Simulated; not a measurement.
# CoSi2: field gradients as cell or settings change

More tests of how the quadrupolar parameters of CoSi2 respond to changes of cell, atoms or settings. The cell is an entry of the Crystallography Open Database (COD). Its positions were relaxed in an earlier run. Planned: z stretched by +3 %, ions relaxed; functional LDA at the relaxed positions; functional PBEsol at the relaxed positions.

Method: DFT, PBE, plane-wave PAW, default files, scalar-relativistic, frozen cores, as far as a step names no other.

1 further run of the same task is left out (it didn't finish).

## 1. The starting structure

Symmetry: Fm-3m, No. 225, cubic system. The conventional cell has a = 5.365 Å, b = 5.365 Å, c = 5.365 Å, α = 90.00°, β = 90.00°, γ = 90.00°. Co (site symmetry m-3m) has 8 Si at 2.32 Å as nearest neighbours. Si (site symmetry -43m) has 4 Co at 2.32 Å as nearest neighbours.

Structure file:

```xyz
3
Lattice="0.0000 2.6825 2.6825 2.6825 0.0000 2.6825 2.6825 2.6825 0.0000" Properties=species:S:1:pos:R:3 pbc="T T T"
Co    0.0000    0.0000    0.0000
Si    1.3413    1.3413    1.3413
Si    4.0237    4.0237    4.0237
```

The earlier run gave: no gap over 0.1 eV on the mesh, largest force 0.000 eV/Å, pressure -0.5 GPa.

Like atoms gathered into sites:

| site | atoms | first shell | V_zz (10²¹ V/m²) | η | C_Q (MHz) |
| --- | --- | --- | --- | --- | --- |
| Co | 1 | 8 Si at 2.32 Å | 0.00 | – | 0 (⁵⁹Co) |
| Si | 2, 3 | 4 Co at 2.32 Å, 6 Si at 2.68 Å | 0.00 | – | – |

V_zz is the principal component of the electric field gradient with the largest magnitude, η = (V_xx − V_yy)/V_zz and C_Q = eQV_zz/h. Q values from Pyykkö, Mol. Phys. 116, 1328 (2018). A dash under C_Q marks elements without a common quadrupolar isotope.

## 2. Z stretched by +3 %, ions relaxed

input.yaml

```yaml
crystal:
  lattice:
    - [0.0, 2.6825, 2.762975]
    - [2.6825, 0.0, 2.762975]
    - [2.6825, 2.6825, 0.0]
  atoms:
    - { symbol: Co, position: [0.0, 0.0, 0.0], spin: 2.0 }
    - { symbol: Si, position: [0.25, 0.25, 0.25] }
    - { symbol: Si, position: [0.75, 0.75, 0.75] }
magnetization:
  spin_polarized: true
kpoints:
  mp_grid: { grid: [15, 15, 15] }
scf:
  occupations: { method: fermi_dirac, width: 0.05 }
hamiltonian:
  xc: pbe
  pseudopotentials: { kind: paw, frozen_core: stored }
output:
  forces: true
  stress: true
  populations: true
  efg: { quadrupole_moments_barn: { Co: 0.42 } }
relax:
  f_tol: 0.02
  max_steps: 60
```

On the command line:

```sh
$ dft run input.yaml --threads 1 --pin off --max-ram 3072MiB --backend cpu --events-out ev --progress --plain --runs-dir out
```

What it wrote:

```text
Warning: output.stress: scf.convergence.dr2_threshold = 1e-7 eV (the SCF's general default) is looser than the 3e-10 eV advised for a printed stress (1e-10 eV for each atom of the cell: 3). What an SCF threshold leaves in a stress goes as its square root, and in the free energy as the threshold itself, and one threshold admits the most on a small cell: of the crystals measured, under no hybrid functional and no lock of the moments, on runs that ended without the residual-converged pass, on stresses that held no estimate of that error, the worst erred by over 100 MPa in a component at 1e-7 eV an atom and by under 5 at 1e-10. Every solve of this run answers to scf.convergence.dr2_threshold, and the tensor of one is reported: a single SCF on the reported geometry and on this run's grids (its basis.xc_grid and basis.ecutrho_ratio typed), with scf.convergence.dr2_threshold at 3e-10 eV or tighter, prints it and tightens no other solve. Else set scf.convergence.dr2_threshold to 3e-10 eV or tighter. The threshold is an SCF's pass mark: one that does not reach it within its budget of iterations ends unconverged, or closes short of it on a stop that the run arms, and scf.convergence.dr2_threshold's page says what that costs each kind of run
Warning: RAYON_NUM_THREADS=1 ignored (pool sized by the plan → 1); use --threads N
Engine: dft, x86_64-unknown-linux-gnu
Pseudopotentials: kind: paw
Pseudopotential: Co, paw, valence charge 17, recommended cutoff 420 eV (normal), Co.paw
Pseudopotential: Si, paw, valence charge 4, recommended cutoff 420 eV (normal), Si.paw
Functional definition: PBE
  parameter kappa = 0.804
  parameter beta = 0.06672455060314922
  exchange = pbe_x(kappa = kappa, mu = beta*pi^2/3)
  correlation = pbe_c(beta = beta)
Crystal: 3 atoms, lattice volume = 39.764 Å³
Basis set: ecut = 420 eV, 789 PW (Γ), exchange–correlation on 54×54×54 points (8 copies of the dense FFT grid, shifted against one another)
Bands: 18, of which v1, the nominal top of the filled ones, is band 13 counted from 1 (12 counted from 0)
Symmetry: 16 space group operations
Space group: I4/mmm (ITA 139), of the structure as read, at distance tolerance 3.4e-5 Å
Magnetic group: BNS 139.531 (UNI 1191), of the structure as read, at distance tolerance 3.4e-5 Å
k-points: 288 of 3375
Non-local potential: Co, projectors of the file, l = 0: 3, l = 1: 2, l = 2: 3, l = 3: 1
Non-local potential: Si, projectors of the file, l = 0: 2, l = 1: 2, l = 2: 2
PAW form: soft (Blöchl's): semilocal exchange-correlation on the pseudo side does not see the compensation charge
PAW one-centre angular grid: Co, 590 points (default); XC on 64 Gauss nodes
PAW one-centre angular grid: Si, 110 points (default); XC on 64 Gauss nodes
Initial density: superposition of atomic densities (chi_scale 0.1, normalization cell)
Starting moments: Σ|m| = 2 μB on 1 of 3 sites
Initial wavefunctions: pseudopotential atomic-orbital guess
Functional: x = pbe(κ = 0.804, μ = 0.2195149727645171), c = pbe(β = 0.06672455060314922)
SCF iter   1: F=—  HF=-6396.918288 eV  |F-HF|=—  |Δ(HF+E_count)|=         —  Δρ=8.58e-2 (↑8.58e-2 ↓3.61e-2)  dr2=1.39e0  dr2_m=1.05e0  M=0.815 μB ∫|m|=1.449 μB  β_m=0.30  ethr=3.10e-3  ⟨swp⟩=5.8  Hψ=52277  notcnv=0
Mixer restart at iter 1: flushing history
preconditioner: auto → Kerker (q_TF=auto, 2.525 Å⁻¹)  [metal: Δε(μ)=0.003 eV  Ē_g=8.691 eV  σ=0.050 eV  W_gap=0.01  n_scr=14 (ndim 8)  ℏωp=24.3 eV  f_vac=0.000  D(μ)=2.30/eV (n_scr^D=14)]
spin=Collinear: Kerker preconditioning applied to the charge; magnetization (m = ρ↑ − ρ↓) channel mixes plain (no charge-response kernel on spin).
SCF iter   2: F=—  HF=-6396.760560 eV  |F-HF|=—  |Δ(HF+E_count)|=   1.58e-1  Δρ=6.12e-2 (↑4.38e-2 ↓6.12e-2)  dr2=8.74e-1  dr2_m=8.85e-1  M=0.688 μB ∫|m|=1.252 μB  β_m=0.53  ethr=3.10e-3  ⟨swp⟩=2.6  Hψ=20702  notcnv=0  defer=378
SCF iter   3: F=—  HF=-6398.104735 eV  |F-HF|=—  |Δ(HF+E_count)|=    1.34e0  Δρ=5.63e-2 (↑3.39e-2 ↓5.63e-2)  dr2=7.70e-1  dr2_m=6.77e-1  M=0.508 μB ∫|m|=0.963 μB  β_m=0.21  ethr=3.10e-3  ⟨swp⟩=2.2  Hψ=15287  notcnv=0  defer=109
SCF iter   4: F=—  HF=-6398.882622 eV  |F-HF|=—  |Δ(HF+E_count)|=   7.78e-1  Δρ=3.56e-2 (↑3.56e-2 ↓2.97e-2)  dr2=2.03e-1  dr2_m=3.53e-1  M=0.344 μB ∫|m|=0.657 μB  β_m=0.58  ethr=3.08e-3  ⟨swp⟩=2.2  Hψ=18778  notcnv=0  defer=514
SCF iter   5: F=—  HF=-6398.795803 eV  |F-HF|=—  |Δ(HF+E_count)|=         —  Δρ=2.76e-2 (↑1.67e-2 ↓2.76e-2)  dr2=5.36e-1  dr2_m=1.35e-2  M=-0.020 μB ∫|m|=0.021 μB  β_m=0.58  ethr=8.10e-4  ⟨swp⟩=3.4  Hψ=23145  notcnv=0  defer=541
Mixer restart at iter 5: flushing history
SCF iter   6: F=—  HF=-6399.178484 eV  |F-HF|=—  |Δ(HF+E_count)|=   3.83e-1  Δρ=1.00e-2 (↑1.00e-2 ↓6.49e-3)  dr2=3.83e-2  dr2_m=3.01e-3  M=-0.010 μB ∫|m|=0.011 μB  β_m=0.54  ethr=8.10e-4  ⟨swp⟩=2.2  Hψ=24904  notcnv=0  defer=603
SCF iter   7: F=—  HF=-6399.133472 eV  |F-HF|=—  |Δ(HF+E_count)|=   4.50e-2  Δρ=1.23e-2 (↑9.32e-3 ↓1.23e-2)  dr2=1.72e-1  dr2_m=1.01e-3  M=-0.007 μB ∫|m|=0.007 μB  β_m=0.52  ethr=1.53e-4  ⟨swp⟩=2.0  Hψ=20198  notcnv=0  defer=605
SCF iter   8: F=—  HF=-6399.142995 eV  |F-HF|=—  |Δ(HF+E_count)|=   9.52e-3  Δρ=4.81e-3 (↑4.08e-3 ↓4.81e-3)  dr2=1.04e-2  dr2_m=8.41e-5  M=0.001 μB ∫|m|=0.001 μB  β_m=0.79  ethr=1.53e-4  ⟨swp⟩=2.5  Hψ=23944  notcnv=0  defer=613
SCF iter   9: F=—  HF=-6399.152214 eV  |F-HF|=—  |Δ(HF+E_count)|=   9.22e-3  Δρ=1.05e-3 (↑1.05e-3 ↓9.93e-4)  dr2=7.24e-4  dr2_m=9.96e-7  M=-0.000 μB ∫|m|=0.001 μB  β_m=0.89  ethr=4.18e-5  ⟨swp⟩=2.0  Hψ=21285  notcnv=0  defer=612
SCF iter  10: F=—  HF=-6399.152111 eV  |F-HF|=—  |Δ(HF+E_count)|=   1.03e-4  Δρ=2.70e-4 (↑2.69e-4 ↓2.70e-4)  dr2=1.22e-4  dr2_m=4.52e-9  M=-0.000 μB ∫|m|=0.000 μB  β_m=0.95  ethr=2.90e-6  ⟨swp⟩=2.0  Hψ=18571  notcnv=0  defer=612
SCF iter  11: F=—  HF=-6399.152097 eV  |F-HF|=—  |Δ(HF+E_count)|=   1.42e-5  Δρ=5.37e-5 (↑5.11e-5 ↓5.37e-5)  dr2=3.84e-6  dr2_m=1.03e-9  M=0.000 μB ∫|m|=0.000 μB  β_m=0.97  ethr=4.88e-7  ⟨swp⟩=2.5  Hψ=14043  notcnv=0  defer=612
SCF iter  12: F=—  HF=-6399.152099 eV  |F-HF|=—  |Δ(HF+E_count)|=   1.91e-6  Δρ=2.70e-5 (↑2.38e-5 ↓2.70e-5)  dr2=7.79e-7  dr2_m=1.33e-9  M=0.000 μB ∫|m|=0.000 μB  β_m=0.99  ethr=1.54e-8  ⟨swp⟩=2.5  Hψ=14992  notcnv=0  defer=612
SCF iter  13: F=—  HF=-6399.152099 eV  |F-HF|=—  |Δ(HF+E_count)|=   1.37e-7  Δρ=1.56e-5 (↑1.56e-5 ↓1.53e-5)  dr2=2.99e-7  dr2_m=1.00e-11  M=0.000 μB ∫|m|=0.000 μB  β_m=0.99  ethr=3.11e-9  ⟨swp⟩=2.0  Hψ=14866  notcnv=0  defer=612
SCF iter  14: F=—  HF=-6399.152099 eV  |F-HF|=—  |Δ(HF+E_count)|=   5.31e-9  Δρ=8.00e-6 (↑8.00e-6 ↓7.87e-6)  dr2=7.72e-8  dr2_m=1.81e-12  M=0.000 μB ∫|m|=0.000 μB  β_m=1.00  ethr=1.20e-9  ⟨swp⟩=1.0  Hψ=10378  notcnv=0  defer=612
SCF iter  15: F=-6399.152099 eV  HF=-6399.152099 eV  |F-HF|=3.66e-10  |Δ(HF+E_count)|=   5.03e-9  Δρ=5.29e-7 (↑5.29e-7 ↓5.28e-7)  dr2=5.08e-10  dr2_m=2.88e-15  M=0.000 μB ∫|m|=0.000 μB  ethr=3.09e-10  ⟨swp⟩=2.3  Hψ=31626  notcnv=0
WARN: the starting moments were not kept: the SCF closed with an absolute magnetisation of 2.4e-8 μB, where they sum to 2 μB in size (1 site). That is at most 0.1 of that sum. Measured as dr2_m measures the in/out step, that magnetisation stands 1.1e-16 eV from none, at or under the dr2_threshold of 1.0e-7 eV: it is no larger than a step whose dr2_m would equal this threshold. The system may hold no moment; this SCF shows only that its start led to no more than that. To try another start: raise the starting moments (crystal.atoms[].spin, magnetization.per_species, magnetization.initial_magnetization, or on a non-collinear deck that types none of these the spinor_matrix: blocks that start its atoms; where the total moment is fixed, keep their sum and leave initial_magnetization as it is; typed ones take the place of any that the run laid by itself, positive ones on a crystal's lanthanoids without a Hubbard term where scf.initial_density.shell_occupations: [] is typed) or, if the notice of its spin-set hold's release reads "site moments contracting" or "site moments show no strong build", lengthen the hold (scf.mixing.spin_hold: { on: { confirm: 4 } }). Each may lead to a state that holds a moment. A second SCF, from the converged charge density, with the starting moments and any scf.initial_density.shell_occupations laid on it anew, would have followed, and was not run: the deck does not ask for one (magnetization.retry_lost_moments is false, the default). To let it run, set magnetization.retry_lost_moments: true and run the deck again, where that key's refused combinations let it; where memory then withholds it, that run's warning says so.
SCF 1 converged in 15 iterations: F = -6399.152099 eV  dr2 = 5.08e-10
relax step   1: F+E_penalty+E_count = -6399.15209906 eV  Δ(F+E_penalty+E_count) = +0.000e0 eV  max|allowed force component| = 9.252e-18 eV/Å  Δτ_max = 0.0000 Å  (15 SCF iters, accepted)
NSCF: frozen V_eff on 288 k-points
the band table was solved once a step of the walk had ended and its energy, with any forces and stress, was formed, with the checks that follow a solve (59685 applications of the Hamiltonian). They found nothing against the state; the energy, forces and stress were not computed again (output.eigenvalues in the input reference)
SCF converged after 15 iterations
Magnetization: 0.0000 μB (12.5000 up, 12.5000 down)
Absolute magnetization: 0.0000 μB (∫|ρ↑−ρ↓|, with the PAW one-centre terms)
Spin contamination: 0.0000 ħ² per cell (⟨S²⟩ above its minimum at these occupations)
Per-site moments (μB) at R_I (Å): [(9.55326223570219e-9, 0.9679618892781607), (3.17051874853285e-9, 0.9679618892781607), (3.170518711965084e-9, 0.9679618892781607)]
Free energy (F): -6399.152099 eV
Harris-Foulkes:  -6399.152099 eV  (|F-HF|=3.66e-10)
Internal energy: -6399.142930 eV  (E = F + TS)
E sigma→0 (E₀):  -6399.147515 eV
Entropy (-TS):   -0.009169 eV (-3.056 meV/atom)
Fermi energy:    12.314911 eV
--- Per-component energies (eV) ---
  E_band       = -295.700600
  E_kinetic    = 544.653668
  E_local      = -4134.966586  (includes V_loc(G=0)·N_el)
  E_nonlocal   = 500.919039
  E_hartree    = 1796.403479
  E_xc         = -273.025229
  E_vxc        = -303.821016  (∫ρ·V_xc dr)
  E_paw        = -2541.037359  (= ΣΔE_a)
  E_vpaw       = -495.294632  (= ΣTr[D̂ρ^β])
  E_aug_tail   = 0.000097  (compensation charges beyond the density's cutoff)
  E_ewald      = -2292.090039
  E_smearing   = -0.009169  (= −TS)
  E_closure    = 0.000000  (closes the sum)
  Σ components = -6399.152099   (vs F -6399.152099, Δ=0.00e0)
--- Forces (eV/Å), atoms counted from 1 ---
  atom   1  Co    -0.00000000     0.00000000    -0.00000000
  atom   2  Si    -0.00000000    -0.00000000     0.00000000
  atom   3  Si    -0.00000000    -0.00000000     0.00000000
  max |Σ_I F_I| component: 2.78e-17 eV/Å
--- Stress (GPa, compression-positive) ---
       -4.611008       0.000000       0.000000
        0.000000      -4.611008       0.000000
        0.000000       0.000000      -6.836570
  P = ⅓ Tr σ = -5.3529 GPa (-53.529 kbar)
--- PAW observables at the nuclei: V_zz in 10²¹ V/m², potentials from the cell's mean, atoms counted from 1 ---
  atom   1  Co V_zz =    +0.055756   η = 0.0000   by run symmetry: allowed   C_q = +0.5662 MHz
            electrostatic potential = -3387.798318 V   contact ρ = 114697.649616 e/Å³   contact ρ_s (e/Å³): all electrons -0.000000, valence -0.000000
  atom   2  Si V_zz =    -0.002898   η = 0.0000   by run symmetry: allowed
            electrostatic potential = -1363.672097 V   contact ρ = 12809.366612 e/Å³   contact ρ_s (e/Å³): all electrons +0.000000, valence +0.000000
  atom   3  Si V_zz =    -0.002898   η = 0.0000   by run symmetry: allowed
            electrostatic potential = -1363.672097 V   contact ρ = 12809.366612 e/Å³   contact ρ_s (e/Å³): all electrons +0.000000, valence +0.000000
--- Band table (eV; the first three rows and the last of 576) ---
  k-point 0 ↑: bands = ["-82.3747", "-45.7081", "-45.6729", "-45.6729", "-0.5468", "8.3547", "8.3547", "8.4955", "10.4715", "10.6026", "12.7606", "15.5012", "15.5045", "15.5045", "15.8541", "15.8541", "15.8842", "17.2359"]
  k-point 1 ↑: bands = ["-82.3747", "-45.7081", "-45.6729", "-45.6729", "-0.4809", "8.2025", "8.3803", "8.4893", "10.4516", "10.5822", "12.8586", "14.4876", "15.0788", "15.1187", "16.2218", "16.3023", "16.9153", "17.1557"]
  k-point 2 ↑: bands = ["-82.3747", "-45.7082", "-45.6731", "-45.6729", "-0.2842", "7.7255", "8.4535", "8.5401", "10.4025", "10.5304", "12.7941", "13.8207", "14.4987", "14.5363", "16.4004", "16.6990", "17.3170", "17.6658"]
  k-point 287 ↓: bands = ["-82.3746", "-45.7100", "-45.6736", "-45.6735", "3.1451", "5.3687", "6.0907", "8.7603", "8.8900", "10.4315", "10.4604", "10.5971", "11.1259", "13.9806", "15.4618", "20.1232", "21.4243", "22.3680"]
--- Relaxed structure (1 steps of the walk, 1 accepted, 0 SCFs on fresh bases) ---
  F+E_penalty+E_count = -6399.15209906 eV   max|allowed force component| = 9.252e-18 eV/Å
  atoms:
    - { symbol: Co, position: [0.0, 0.0, 0.0] }
    - { symbol: Si, position: [0.25, 0.25, 0.25] }
    - { symbol: Si, position: [0.7499999999999999, 0.7499999999999999, 0.7499999999999999] }
--- Löwdin populations: 3 sites ---
  site symbol       q [e]    m [muB]
     0     Co     16.7036     0.0000
     1     Si      3.9804     0.0000
     2     Si      3.9804     0.0000
  spilling = 0.013421 (of n_electrons = 25.000000)
```

Wall time 2 min (1 thread of Intel Xeon at 2.50GHz (Skylake/Cascade Lake), shared host); peak memory 0.69 GiB.

No atom moved: the forces were under the tolerance from the start.

The run ends with no gap over 0.1 eV on the mesh, largest force 0.000 eV/Å, pressure -5.4 GPa.

Site by site (atoms counted from 1):

```tsv
site	atoms	first shell	V_zz (10²¹ V/m²)	η	C_Q (MHz)
Co	1	8 Si at 2.35 Å	0.056	0.00	0.566 (⁵⁹Co)
Si	2, 3	4 Co at 2.35 Å, 6 Si at 2.68–2.76 Å	<0.01	–	–
```

Direction of the V_zz axis (Cartesian unit vector):

```csv
site,atom,x,y,z
Co,1,0.00,0.00,1.00
```

(Continued in part 2 of 2.)
